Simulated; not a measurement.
# InH3 (triplet): B3LYP, wB97X-V, wB97M-V over a scan of the scale of all distances, def2-SVP, part 2 of 3

The steps go on from the part before.

## 15. wB97X-V, 1.720

The input, in.yaml:

```yaml
crystal:
  periodic: [false, false, false]
  atoms:
    - {symbol: In, position_ang: [0.000000, 0.029298, -0.066147]}
    - {symbol: H, position_ang: [0.000000, -2.969264, -0.475807]}
    - {symbol: H, position_ang: [0.661417, -0.184109, 4.005444]}
    - {symbol: H, position_ang: [-0.661417, -0.184109, 4.005444]}
basis:
  gaussian: {orbitals: def2-SVP}
magnetization: {spin_polarized: true, initial_magnetization: 2}
hamiltonian: {xc: {name: wB97X-V}}
```

The run is started by

```console
dft run in.yaml --threads 1 --pin off --events-out ev --progress --plain --max-ram 2393MiB
```

Standard output (excerpt; [...] marks lines left out):

```text
Functional definition: wB97X-V
  name "wB97X-V"
  cite "Mardirossian & Head-Gordon, Phys. Chem. Chem. Phys. 16, 9904 (2014) doi:10.1039/C3CP54374A"
  cite "Becke, J. Chem. Phys. 107, 8554 (1997) doi:10.1063/1.475007"
  cite "Vydrov & Van Voorhis, J. Chem. Phys. 133, 244103 (2010) doi:10.1063/1.3521275"
[...]
      + integral(e_c_pw_opposite_spin*poly(b97_u_opposite, cos0, cos1)) + vv10(b, c)
497 factors; integrals over basis functions are off by at most 3.1e-4 eV
147 factors; integrals over basis functions are off by at most 2.0e-5 eV
[...]
mean field -5215.50716446 eV, -191.6663530963 hartree, gradient 6.3e-6 eV, S^2 2.004188; 2 other end points of the search recorded, 0 dependent functions left out
reference -5215.50716557 eV, -191.6663531369 hartree; 13, 11 occupied and 28, 30 virtual orbitals, 497 factors
Total energy: -5215.50716557 eV, -191.6663531369 hartree
```

Run time: 8.5 s. Hardware: 1 thread of Arm Neoverse V2, shared host.

From the report: ⟨S²⟩ of the determinant 2.004 (pure triplet: 2.00).

From 1.000: +278.0 kJ/mol.

## 16. wB97X-V, 1.970

The input, in.yaml:

```yaml
crystal:
  periodic: [false, false, false]
  atoms:
    - {symbol: In, position_ang: [0.000000, 0.033557, -0.075762]}
    - {symbol: H, position_ang: [0.000000, -3.400843, -0.544965]}
    - {symbol: H, position_ang: [0.757554, -0.210869, 4.587630]}
    - {symbol: H, position_ang: [-0.757554, -0.210869, 4.587630]}
basis:
  gaussian: {orbitals: def2-SVP}
magnetization: {spin_polarized: true, initial_magnetization: 2}
hamiltonian: {xc: {name: wB97X-V}}
```

Same command.

Standard output (excerpt; [...] marks lines left out):

```text
Functional definition: wB97X-V
  name "wB97X-V"
  cite "Mardirossian & Head-Gordon, Phys. Chem. Chem. Phys. 16, 9904 (2014) doi:10.1039/C3CP54374A"
  cite "Becke, J. Chem. Phys. 107, 8554 (1997) doi:10.1063/1.475007"
  cite "Vydrov & Van Voorhis, J. Chem. Phys. 133, 244103 (2010) doi:10.1063/1.3521275"
[...]
      + integral(e_c_pw_opposite_spin*poly(b97_u_opposite, cos0, cos1)) + vv10(b, c)
497 factors; integrals over basis functions are off by at most 8.1e-4 eV
147 factors; integrals over basis functions are off by at most 2.7e-5 eV
[...]
mean field -5214.55114027 eV, -191.6312198552 hartree, gradient 7.2e-6 eV, S^2 2.002878; 3 other end points of the search recorded, 0 dependent functions left out
reference -5214.55114140 eV, -191.6312198967 hartree; 13, 11 occupied and 28, 30 virtual orbitals, 497 factors
Total energy: -5214.55114140 eV, -191.6312198967 hartree
```

Wall time 14 s (1 thread of Arm Neoverse V2, shared host).

From the report: ⟨S²⟩ of the determinant 2.003 (pure triplet: 2.00).

From 1.000: +370.3 kJ/mol.

## 17. wB97X-V, 2.364

The input, in.yaml:

```yaml
crystal:
  periodic: [false, false, false]
  atoms:
    - {symbol: In, position_ang: [0.000000, 0.040268, -0.090914]}
    - {symbol: H, position_ang: [0.000000, -4.081011, -0.653958]}
    - {symbol: H, position_ang: [0.909064, -0.253043, 5.505156]}
    - {symbol: H, position_ang: [-0.909064, -0.253043, 5.505156]}
basis:
  gaussian: {orbitals: def2-SVP}
magnetization: {spin_polarized: true, initial_magnetization: 2}
hamiltonian: {xc: {name: wB97X-V}}
```

Launched as before.

Standard output (excerpt; [...] marks lines left out):

```text
Functional definition: wB97X-V
  name "wB97X-V"
  cite "Mardirossian & Head-Gordon, Phys. Chem. Chem. Phys. 16, 9904 (2014) doi:10.1039/C3CP54374A"
  cite "Becke, J. Chem. Phys. 107, 8554 (1997) doi:10.1063/1.475007"
  cite "Vydrov & Van Voorhis, J. Chem. Phys. 133, 244103 (2010) doi:10.1063/1.3521275"
[...]
      + integral(e_c_pw_opposite_spin*poly(b97_u_opposite, cos0, cos1)) + vv10(b, c)
495 factors; integrals over basis functions are off by at most 2.2e-3 eV
147 factors; integrals over basis functions are off by at most 3.9e-5 eV
[...]
mean field -5213.63422485 eV, -191.5975238352 hartree, gradient 3.6e-6 eV, S^2 2.614387; 11 other end points of the search recorded, 0 dependent functions left out
reference -5213.63422695 eV, -191.5975239123 hartree; 13, 11 occupied and 28, 30 virtual orbitals, 495 factors
Total energy: -5213.63422695 eV, -191.5975239123 hartree
```

Wall time 53 s (1 thread of Arm Neoverse V2, shared host).

From the report: ⟨S²⟩ of the determinant 2.614 (pure triplet: 2.00). The determinant is far from a pure spin state, so its energy mixes those of several spin states (harmless only where they are near-degenerate, as at dissociation).

From 1.000: +458.7 kJ/mol.

## 18. wB97M-V, 0.883

The input, in.yaml:

```yaml
crystal:
  periodic: [false, false, false]
  atoms:
    - {symbol: In, position_ang: [0.000000, 0.015041, -0.033958]}
    - {symbol: H, position_ang: [0.000000, -1.524337, -0.244266]}
    - {symbol: H, position_ang: [0.339553, -0.094516, 2.056283]}
    - {symbol: H, position_ang: [-0.339553, -0.094516, 2.056283]}
basis:
  gaussian: {orbitals: def2-SVP}
magnetization: {spin_polarized: true, initial_magnetization: 2}
hamiltonian: {xc: {name: wB97M-V}}
output: {orbitals: {seedname: orbitals}}
```

The command is unchanged.

Standard output (excerpt; [...] marks lines left out):

```text
Functional definition: wB97M-V
  name "wB97M-V"
  cite "Mardirossian & Head-Gordon, J. Chem. Phys. 144, 214110 (2016) doi:10.1063/1.4952647"
  cite "Becke, J. Chem. Phys. 107, 8554 (1997) doi:10.1063/1.475007"
  cite "Vydrov & Van Voorhis, J. Chem. Phys. 133, 244103 (2010) doi:10.1063/1.3521275"
  # Of w^i u^j: cxij and so on, Table III.
[...]
  gx(w, u) = 1 - cx + cx01*u + cx10*w
[...]
492 factors; integrals over basis functions are off by at most 1.1e-3 eV
146 factors; integrals over basis functions are off by at most 1.0e-5 eV
[...]
mean field -5216.68866334 eV, -191.7097723791 hartree, gradient 3.2e-5 eV, S^2 2.002889; 0 other end points of the search recorded, 0 dependent functions left out
reference -5216.68870257 eV, -191.7097738210 hartree; 13, 11 occupied and 28, 30 virtual orbitals, 492 factors
Total energy: -5216.68870257 eV, -191.7097738210 hartree
```

Run time: 6 s. Hardware: 1 thread of Arm Neoverse V2, shared host.

From the report: ⟨S²⟩ of the determinant 2.003 (pure triplet: 2.00).

## 19. wB97M-V, 1.000

The input, in.yaml:

```yaml
crystal:
  periodic: [false, false, false]
  atoms:
    - {symbol: In, position_ang: [0.000000, 0.017034, -0.038458]}
    - {symbol: H, position_ang: [0.000000, -1.726316, -0.276632]}
    - {symbol: H, position_ang: [0.384545, -0.107040, 2.328746]}
    - {symbol: H, position_ang: [-0.384545, -0.107040, 2.328746]}
basis:
  gaussian: {orbitals: def2-SVP}
magnetization: {spin_polarized: true, initial_magnetization: 2}
hamiltonian: {xc: {name: wB97M-V}}
output: {forces: true, orbitals: {seedname: orbitals}}
```

The command is unchanged.

Standard output:

```text
Functional definition: wB97M-V
  name "wB97M-V"
  cite "Mardirossian & Head-Gordon, J. Chem. Phys. 144, 214110 (2016) doi:10.1063/1.4952647"
  cite "Becke, J. Chem. Phys. 107, 8554 (1997) doi:10.1063/1.475007"
  cite "Vydrov & Van Voorhis, J. Chem. Phys. 133, 244103 (2010) doi:10.1063/1.3521275"
  # Of w^i u^j: cxij and so on, Table III.
  parameter omega = 0.3/bohr
  parameter cx = 0.15
  parameter cx01 = 1.007
  parameter cx10 = 0.259
  parameter css00 = 0.443
  parameter css04 = -1.437
  parameter css10 = -4.535
  parameter css20 = -3.390
  parameter css43 = 4.278
  parameter cos00 = 1.000
  parameter cos10 = 1.358
  parameter cos20 = 2.924
  parameter cos21 = -8.812
  parameter cos60 = -1.390
  parameter cos61 = 9.142
  parameter b = 6.0
  parameter c = 0.01
  gx(w, u) = 1 - cx + cx01*u + cx10*w
  gss(w, u) = css00 + css04*u^4 + css10*w + css20*w^2 + css43*w^4*u^3
  gos(w, u) = cos00 + cos10*w + (cos20 + cos21*u)*w^2 + (cos60 + cos61*u)*w^6
  exchange = spin_sum(e_x_unif_sr(omega)*gx(b97_w, b97_u_x)) + cx*exact_x_sr(omega) + exact_x_lr(omega)
  correlation = spin_sum(e_c_pw_mod_same_spin*gss(b97_w, b97_u_same))
      + integral(e_c_pw_mod_opposite_spin*gos(b97_w_opposite, b97_u_opposite)) + vv10(b, c)
494 factors; integrals over basis functions are off by at most 5.5e-4 eV
147 factors; integrals over basis functions are off by at most 1.2e-5 eV
mean field evaluation 1: about -5216.7796 eV, gradient 5.1e0 eV
mean field evaluation 2: about -5217.1306 eV, gradient 2.0e0 eV
mean field evaluation 4: about -5217.1827 eV, gradient 8.5e-1 eV
mean field evaluation 8: about -5217.2239 eV, gradient 1.4e-1 eV
mean field evaluation 16: about -5217.2250 eV, gradient 3.2e-4 eV
mean field -5217.22497319 eV, -191.7294814025 hartree, gradient 1.2e-5 eV, S^2 2.006347; 1 other end points of the search recorded, 0 dependent functions left out
the calculation of the forces begins
reference -5217.22501284 eV, -191.7294828596 hartree; 13, 11 occupied and 28, 30 virtual orbitals, 494 factors
Total energy: -5217.22501284 eV, -191.7294828596 hartree
Atom 0 at     0.000000     0.017034    -0.038458 Å, force     0.000000    -0.063429    -0.053147 eV/Å
Atom 1 at     0.000000    -1.726316    -0.276632 Å, force    -0.000000     0.067205     0.011330 eV/Å
Atom 2 at     0.384545    -0.107040     2.328746 Å, force     0.294585    -0.001888     0.020908 eV/Å
Atom 3 at    -0.384545    -0.107040     2.328746 Å, force    -0.294585    -0.001888     0.020908 eV/Å
Dipole moment:    -0.000000     0.077256     0.140373 e Å
```

Wall time 7 s (1 thread of Arm Neoverse V2, shared host).

From the report: ⟨S²⟩ of the determinant 2.006 (pure triplet: 2.00).

## 20. wB97M-V, 1.119

The input, in.yaml:

```yaml
crystal:
  periodic: [false, false, false]
  atoms:
    - {symbol: In, position_ang: [0.000000, 0.019061, -0.043034]}
    - {symbol: H, position_ang: [0.000000, -1.931748, -0.309551]}
    - {symbol: H, position_ang: [0.430306, -0.119778, 2.605867]}
    - {symbol: H, position_ang: [-0.430306, -0.119778, 2.605867]}
basis:
  gaussian: {orbitals: def2-SVP}
magnetization: {spin_polarized: true, initial_magnetization: 2}
hamiltonian: {xc: {name: wB97M-V}}
output: {forces: true, orbitals: {seedname: orbitals}}
```

Launched as before.

Standard output:

```text
Functional definition: wB97M-V
  name "wB97M-V"
  cite "Mardirossian & Head-Gordon, J. Chem. Phys. 144, 214110 (2016) doi:10.1063/1.4952647"
  cite "Becke, J. Chem. Phys. 107, 8554 (1997) doi:10.1063/1.475007"
  cite "Vydrov & Van Voorhis, J. Chem. Phys. 133, 244103 (2010) doi:10.1063/1.3521275"
  # Of w^i u^j: cxij and so on, Table III.
  parameter omega = 0.3/bohr
  parameter cx = 0.15
  parameter cx01 = 1.007
  parameter cx10 = 0.259
  parameter css00 = 0.443
  parameter css04 = -1.437
  parameter css10 = -4.535
  parameter css20 = -3.390
  parameter css43 = 4.278
  parameter cos00 = 1.000
  parameter cos10 = 1.358
  parameter cos20 = 2.924
  parameter cos21 = -8.812
  parameter cos60 = -1.390
  parameter cos61 = 9.142
  parameter b = 6.0
  parameter c = 0.01
  gx(w, u) = 1 - cx + cx01*u + cx10*w
  gss(w, u) = css00 + css04*u^4 + css10*w + css20*w^2 + css43*w^4*u^3
  gos(w, u) = cos00 + cos10*w + (cos20 + cos21*u)*w^2 + (cos60 + cos61*u)*w^6
  exchange = spin_sum(e_x_unif_sr(omega)*gx(b97_w, b97_u_x)) + cx*exact_x_sr(omega) + exact_x_lr(omega)
  correlation = spin_sum(e_c_pw_mod_same_spin*gss(b97_w, b97_u_same))
      + integral(e_c_pw_mod_opposite_spin*gos(b97_w_opposite, b97_u_opposite)) + vv10(b, c)
494 factors; integrals over basis functions are off by at most 6.0e-4 eV
147 factors; integrals over basis functions are off by at most 1.4e-5 eV
mean field evaluation 1: about -5216.5204 eV, gradient 4.7e0 eV
mean field evaluation 2: about -5216.8707 eV, gradient 2.1e0 eV
mean field evaluation 4: about -5216.9264 eV, gradient 8.5e-1 eV
mean field evaluation 8: about -5216.9661 eV, gradient 1.0e-1 eV
mean field evaluation 16: about -5216.9667 eV, gradient 5.1e-4 eV
mean field -5216.96673624 eV, -191.7199913697 hartree, gradient 3.5e-5 eV, S^2 2.013538; 1 other end points of the search recorded, 0 dependent functions left out
the calculation of the forces begins
reference -5216.96677627 eV, -191.7199928409 hartree; 13, 11 occupied and 28, 30 virtual orbitals, 494 factors
Total energy: -5216.96677627 eV, -191.7199928409 hartree
Atom 0 at     0.000000     0.019061    -0.043034 Å, force     0.000000    -1.006064    -0.016775 eV/Å
Atom 1 at     0.000000    -1.931748    -0.309551 Å, force    -0.000000     1.005218     0.145326 eV/Å
Atom 2 at     0.430306    -0.119778     2.605867 Å, force    -2.243887     0.000423    -0.064276 eV/Å
Atom 3 at    -0.430306    -0.119778     2.605867 Å, force     2.243887     0.000423    -0.064276 eV/Å
Dipole moment:     0.000000     0.088818     0.094887 e Å
```

Run time: 6.5 s. Hardware: 1 thread of Arm Neoverse V2, shared host.

From the report: ⟨S²⟩ of the determinant 2.014 (pure triplet: 2.00).

From 1.000: +24.9 kJ/mol.

## 21. wB97M-V, 1.296

The input, in.yaml:

```yaml
crystal:
  periodic: [false, false, false]
  atoms:
    - {symbol: In, position_ang: [0.000000, 0.022076, -0.049841]}
    - {symbol: H, position_ang: [0.000000, -2.237306, -0.358515]}
    - {symbol: H, position_ang: [0.498370, -0.138724, 3.018055]}
    - {symbol: H, position_ang: [-0.498370, -0.138724, 3.018055]}
basis:
  gaussian: {orbitals: def2-SVP}
magnetization: {spin_polarized: true, initial_magnetization: 2}
hamiltonian: {xc: {name: wB97M-V}}
output: {orbitals: {seedname: orbitals}}
```

Launched as before.

Standard output:

```text
Functional definition: wB97M-V
  name "wB97M-V"
  cite "Mardirossian & Head-Gordon, J. Chem. Phys. 144, 214110 (2016) doi:10.1063/1.4952647"
  cite "Becke, J. Chem. Phys. 107, 8554 (1997) doi:10.1063/1.475007"
  cite "Vydrov & Van Voorhis, J. Chem. Phys. 133, 244103 (2010) doi:10.1063/1.3521275"
  # Of w^i u^j: cxij and so on, Table III.
  parameter omega = 0.3/bohr
  parameter cx = 0.15
  parameter cx01 = 1.007
  parameter cx10 = 0.259
  parameter css00 = 0.443
  parameter css04 = -1.437
  parameter css10 = -4.535
  parameter css20 = -3.390
  parameter css43 = 4.278
  parameter cos00 = 1.000
  parameter cos10 = 1.358
  parameter cos20 = 2.924
  parameter cos21 = -8.812
  parameter cos60 = -1.390
  parameter cos61 = 9.142
  parameter b = 6.0
  parameter c = 0.01
  gx(w, u) = 1 - cx + cx01*u + cx10*w
  gss(w, u) = css00 + css04*u^4 + css10*w + css20*w^2 + css43*w^4*u^3
  gos(w, u) = cos00 + cos10*w + (cos20 + cos21*u)*w^2 + (cos60 + cos61*u)*w^6
  exchange = spin_sum(e_x_unif_sr(omega)*gx(b97_w, b97_u_x)) + cx*exact_x_sr(omega) + exact_x_lr(omega)
  correlation = spin_sum(e_c_pw_mod_same_spin*gss(b97_w, b97_u_same))
      + integral(e_c_pw_mod_opposite_spin*gos(b97_w_opposite, b97_u_opposite)) + vv10(b, c)
494 factors; integrals over basis functions are off by at most 9.9e-4 eV
147 factors; integrals over basis functions are off by at most 1.7e-5 eV
mean field evaluation 1: about -5215.5618 eV, gradient 4.6e0 eV
mean field evaluation 2: about -5216.0198 eV, gradient 2.3e0 eV
mean field evaluation 4: about -5216.1381 eV, gradient 2.9e-1 eV
mean field evaluation 8: about -5216.1586 eV, gradient 3.7e-2 eV
mean field evaluation 16: about -5216.1587 eV, gradient 3.5e-4 eV
mean field -5216.15869167 eV, -191.6902962795 hartree, gradient 4.3e-6 eV, S^2 2.018680; 1 other end points of the search recorded, 0 dependent functions left out
reference -5216.15873234 eV, -191.6902977741 hartree; 13, 11 occupied and 28, 30 virtual orbitals, 494 factors
Total energy: -5216.15873234 eV, -191.6902977741 hartree
```

It took 7.5 s on 1 thread of Arm Neoverse V2, shared host.

From the report: ⟨S²⟩ of the determinant 2.019 (pure triplet: 2.00).

From 1.000: +102.9 kJ/mol.

## 22. wB97M-V, 1.507

The input, in.yaml:

```yaml
crystal:
  periodic: [false, false, false]
  atoms:
    - {symbol: In, position_ang: [0.000000, 0.025670, -0.057956]}
    - {symbol: H, position_ang: [0.000000, -2.601558, -0.416884]}
    - {symbol: H, position_ang: [0.579509, -0.161309, 3.509421]}
    - {symbol: H, position_ang: [-0.579509, -0.161309, 3.509421]}
basis:
  gaussian: {orbitals: def2-SVP}
magnetization: {spin_polarized: true, initial_magnetization: 2}
hamiltonian: {xc: {name: wB97M-V}}
output: {orbitals: {seedname: orbitals}}
```

Launched as before.

Standard output:

```text
Functional definition: wB97M-V
  name "wB97M-V"
  cite "Mardirossian & Head-Gordon, J. Chem. Phys. 144, 214110 (2016) doi:10.1063/1.4952647"
  cite "Becke, J. Chem. Phys. 107, 8554 (1997) doi:10.1063/1.475007"
  cite "Vydrov & Van Voorhis, J. Chem. Phys. 133, 244103 (2010) doi:10.1063/1.3521275"
  # Of w^i u^j: cxij and so on, Table III.
  parameter omega = 0.3/bohr
  parameter cx = 0.15
  parameter cx01 = 1.007
  parameter cx10 = 0.259
  parameter css00 = 0.443
  parameter css04 = -1.437
  parameter css10 = -4.535
  parameter css20 = -3.390
  parameter css43 = 4.278
  parameter cos00 = 1.000
  parameter cos10 = 1.358
  parameter cos20 = 2.924
  parameter cos21 = -8.812
  parameter cos60 = -1.390
  parameter cos61 = 9.142
  parameter b = 6.0
  parameter c = 0.01
  gx(w, u) = 1 - cx + cx01*u + cx10*w
  gss(w, u) = css00 + css04*u^4 + css10*w + css20*w^2 + css43*w^4*u^3
  gos(w, u) = cos00 + cos10*w + (cos20 + cos21*u)*w^2 + (cos60 + cos61*u)*w^6
  exchange = spin_sum(e_x_unif_sr(omega)*gx(b97_w, b97_u_x)) + cx*exact_x_sr(omega) + exact_x_lr(omega)
  correlation = spin_sum(e_c_pw_mod_same_spin*gss(b97_w, b97_u_same))
      + integral(e_c_pw_mod_opposite_spin*gos(b97_w_opposite, b97_u_opposite)) + vv10(b, c)
496 factors; integrals over basis functions are off by at most 1.0e-3 eV
147 factors; integrals over basis functions are off by at most 1.9e-5 eV
mean field evaluation 1: about -5213.5219 eV, gradient 6.9e0 eV
mean field evaluation 2: about -5214.8370 eV, gradient 3.9e0 eV
mean field evaluation 4: about -5215.1614 eV, gradient 6.0e-1 eV
mean field evaluation 8: about -5215.1936 eV, gradient 1.8e-1 eV
mean field evaluation 16: about -5215.1951 eV, gradient 6.4e-4 eV
mean field evaluation 32: about -5215.1820 eV, gradient 5.7e-1 eV
mean field -5215.19514980 eV, -191.6548867690 hartree, gradient 4.9e-6 eV, S^2 2.008907; 3 other end points of the search recorded, 0 dependent functions left out
reference -5215.19519024 eV, -191.6548882549 hartree; 13, 11 occupied and 28, 30 virtual orbitals, 496 factors
Total energy: -5215.19519024 eV, -191.6548882549 hartree
```

Run time: 9 s. Hardware: 1 thread of Arm Neoverse V2, shared host.

From the report: ⟨S²⟩ of the determinant 2.009 (pure triplet: 2.00).

From 1.000: +195.8 kJ/mol.

## 23. wB97M-V, 1.720

The input, in.yaml:

```yaml
crystal:
  periodic: [false, false, false]
  atoms:
    - {symbol: In, position_ang: [0.000000, 0.029298, -0.066147]}
    - {symbol: H, position_ang: [0.000000, -2.969264, -0.475807]}
    - {symbol: H, position_ang: [0.661417, -0.184109, 4.005444]}
    - {symbol: H, position_ang: [-0.661417, -0.184109, 4.005444]}
basis:
  gaussian: {orbitals: def2-SVP}
magnetization: {spin_polarized: true, initial_magnetization: 2}
hamiltonian: {xc: {name: wB97M-V}}
output: {orbitals: {seedname: orbitals}}
```

Same command.

Standard output:

```text
Functional definition: wB97M-V
  name "wB97M-V"
  cite "Mardirossian & Head-Gordon, J. Chem. Phys. 144, 214110 (2016) doi:10.1063/1.4952647"
  cite "Becke, J. Chem. Phys. 107, 8554 (1997) doi:10.1063/1.475007"
  cite "Vydrov & Van Voorhis, J. Chem. Phys. 133, 244103 (2010) doi:10.1063/1.3521275"
  # Of w^i u^j: cxij and so on, Table III.
  parameter omega = 0.3/bohr
  parameter cx = 0.15
  parameter cx01 = 1.007
  parameter cx10 = 0.259
  parameter css00 = 0.443
  parameter css04 = -1.437
  parameter css10 = -4.535
  parameter css20 = -3.390
  parameter css43 = 4.278
  parameter cos00 = 1.000
  parameter cos10 = 1.358
  parameter cos20 = 2.924
  parameter cos21 = -8.812
  parameter cos60 = -1.390
  parameter cos61 = 9.142
  parameter b = 6.0
  parameter c = 0.01
  gx(w, u) = 1 - cx + cx01*u + cx10*w
  gss(w, u) = css00 + css04*u^4 + css10*w + css20*w^2 + css43*w^4*u^3
  gos(w, u) = cos00 + cos10*w + (cos20 + cos21*u)*w^2 + (cos60 + cos61*u)*w^6
  exchange = spin_sum(e_x_unif_sr(omega)*gx(b97_w, b97_u_x)) + cx*exact_x_sr(omega) + exact_x_lr(omega)
  correlation = spin_sum(e_c_pw_mod_same_spin*gss(b97_w, b97_u_same))
      + integral(e_c_pw_mod_opposite_spin*gos(b97_w_opposite, b97_u_opposite)) + vv10(b, c)
497 factors; integrals over basis functions are off by at most 3.1e-4 eV
147 factors; integrals over basis functions are off by at most 2.0e-5 eV
mean field evaluation 1: about -5210.0341 eV, gradient 9.6e0 eV
mean field evaluation 2: about -5212.7787 eV, gradient 9.8e0 eV
mean field evaluation 4: about -5214.2320 eV, gradient 1.5e0 eV
mean field evaluation 8: about -5214.3144 eV, gradient 1.1e-1 eV
mean field evaluation 16: about -5214.3149 eV, gradient 1.6e-3 eV
mean field evaluation 32: about -5214.3080 eV, gradient 3.8e-1 eV
mean field -5214.31486941 eV, -191.6225370614 hartree, gradient 6.3e-6 eV, S^2 2.003819; 2 other end points of the search recorded, 0 dependent functions left out
reference -5214.31491285 eV, -191.6225386576 hartree; 13, 11 occupied and 28, 30 virtual orbitals, 497 factors
Total energy: -5214.31491285 eV, -191.6225386576 hartree
```

It took 14 s on 1 thread of Arm Neoverse V2, shared host.

From the report: ⟨S²⟩ of the determinant 2.004 (pure triplet: 2.00).

From 1.000: +280.8 kJ/mol.

[end of part 2 of 3]
